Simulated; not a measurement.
# Li(110) (Im-3m bulk, slab 8 Å thick) with one adsorbed B in a 2 × 2 cell: simulated STM, part 4 of 4

Aim: relax Li(110) (Im-3m bulk, slab 8 Å thick) with one adsorbed B in a 2 × 2 cell, then simulate its STM images at several biases, and see how charge moves on adsorption.

DFT PBEsol, scalar-relativistic, plane waves, PAW. Earlier steps stand in the parts before.

## 10. What came out

This closing draws on all 4 parts.

| quantity | value |
| --- | --- |
| work function, top face | 3.14 eV |
| gap of the slab on its mesh | none (metal) |
| corrugation at −0.25 V, tip 4.5 Å up | 40 pm |
| corrugation at +0.25 V, tip 4.5 Å up | 67 pm |
| interaction energy at fixed geometry | -5.30 eV |
| height of the adsorbate over the top atom | -1.16 Å |

At −0.25 V the brightest spots lie over the Li atoms about 2.5 Å below the slab's top atoms away from the adsorbate; the darkest points are over the Li atoms about 0.5 Å below the slab's top atoms. At +0.25 V the brightest spots lie over the Li atoms about 2.5 Å below the slab's top atoms away from the adsorbate; the darkest points are over the adsorbed B atom. The interaction energy at fixed geometry is −5.30 eV per adsorbate: a strong chemical bond. The adsorbate kept the symmetry of its starting site, which needn't be the most stable one. A real tip's own states and forces would change the contrast.

Run times: 6 timed runs behind this needed 4.9 s to 10 min of wall time each (median 91 s), on 2 threads of AMD EPYC 9R45 (Zen 5). For example: PBEsol single point (2 runs), 4.9 to 8.7 s each; PBEsol relaxation (17 atoms), 10 min. This isn't a like-for-like benchmark. The hosts were shared with other jobs. The program was a development build.
